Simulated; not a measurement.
Crystal: HfO2.

```
Hf O
1.0
     4.81353    0.00000    0.00000
     0.00000    4.81353    0.00000
     0.00000    0.00000    3.20542
Hf O
2 4
Direct
  0.50000 0.50000 0.50000
  0.00000 0.00000 0.00000
  0.80504 0.19496 0.50000
  0.69496 0.69496 0.00000
  0.30504 0.30504 0.00000
  0.19496 0.80504 0.50000
```

Measurements of this composition are mostly on another form, of space group No. 14.

Base run:

| Item | Value |
| --- | --- |
| Program | unnamed code |
| Functional | LDA |
| Potentials or basis | built-in PAW |
| Cutoff | 420 eV (not typed: the program's choice for these potentials) |
| k mesh | 6 × 6 × 8 |
| Occupations | fermi-dirac, width 0.05 eV |
| Spin | no spin polarisation |

Its results: band gap on the k mesh 3.82 eV, direct.

Task: The run is repeated on the same cell with these changes: functional from LDA to PBE; occupations from fermi-dirac, width 0.05 eV to fixed. What comes out?

Result: Band gap on the k mesh 4.04 eV, direct.

Caveats: spin-orbit coupling is left out, which moves the levels of the heavy elements.

Run times: of two timed runs behind this (inputs of 6 atoms), the shorter needed 20 s of wall time and the longer 2 min, on one thread of Intel Xeon at 2.3 GHz. For example: LDA band structure, 20 s. The hosts were shared, and the program was a development build.
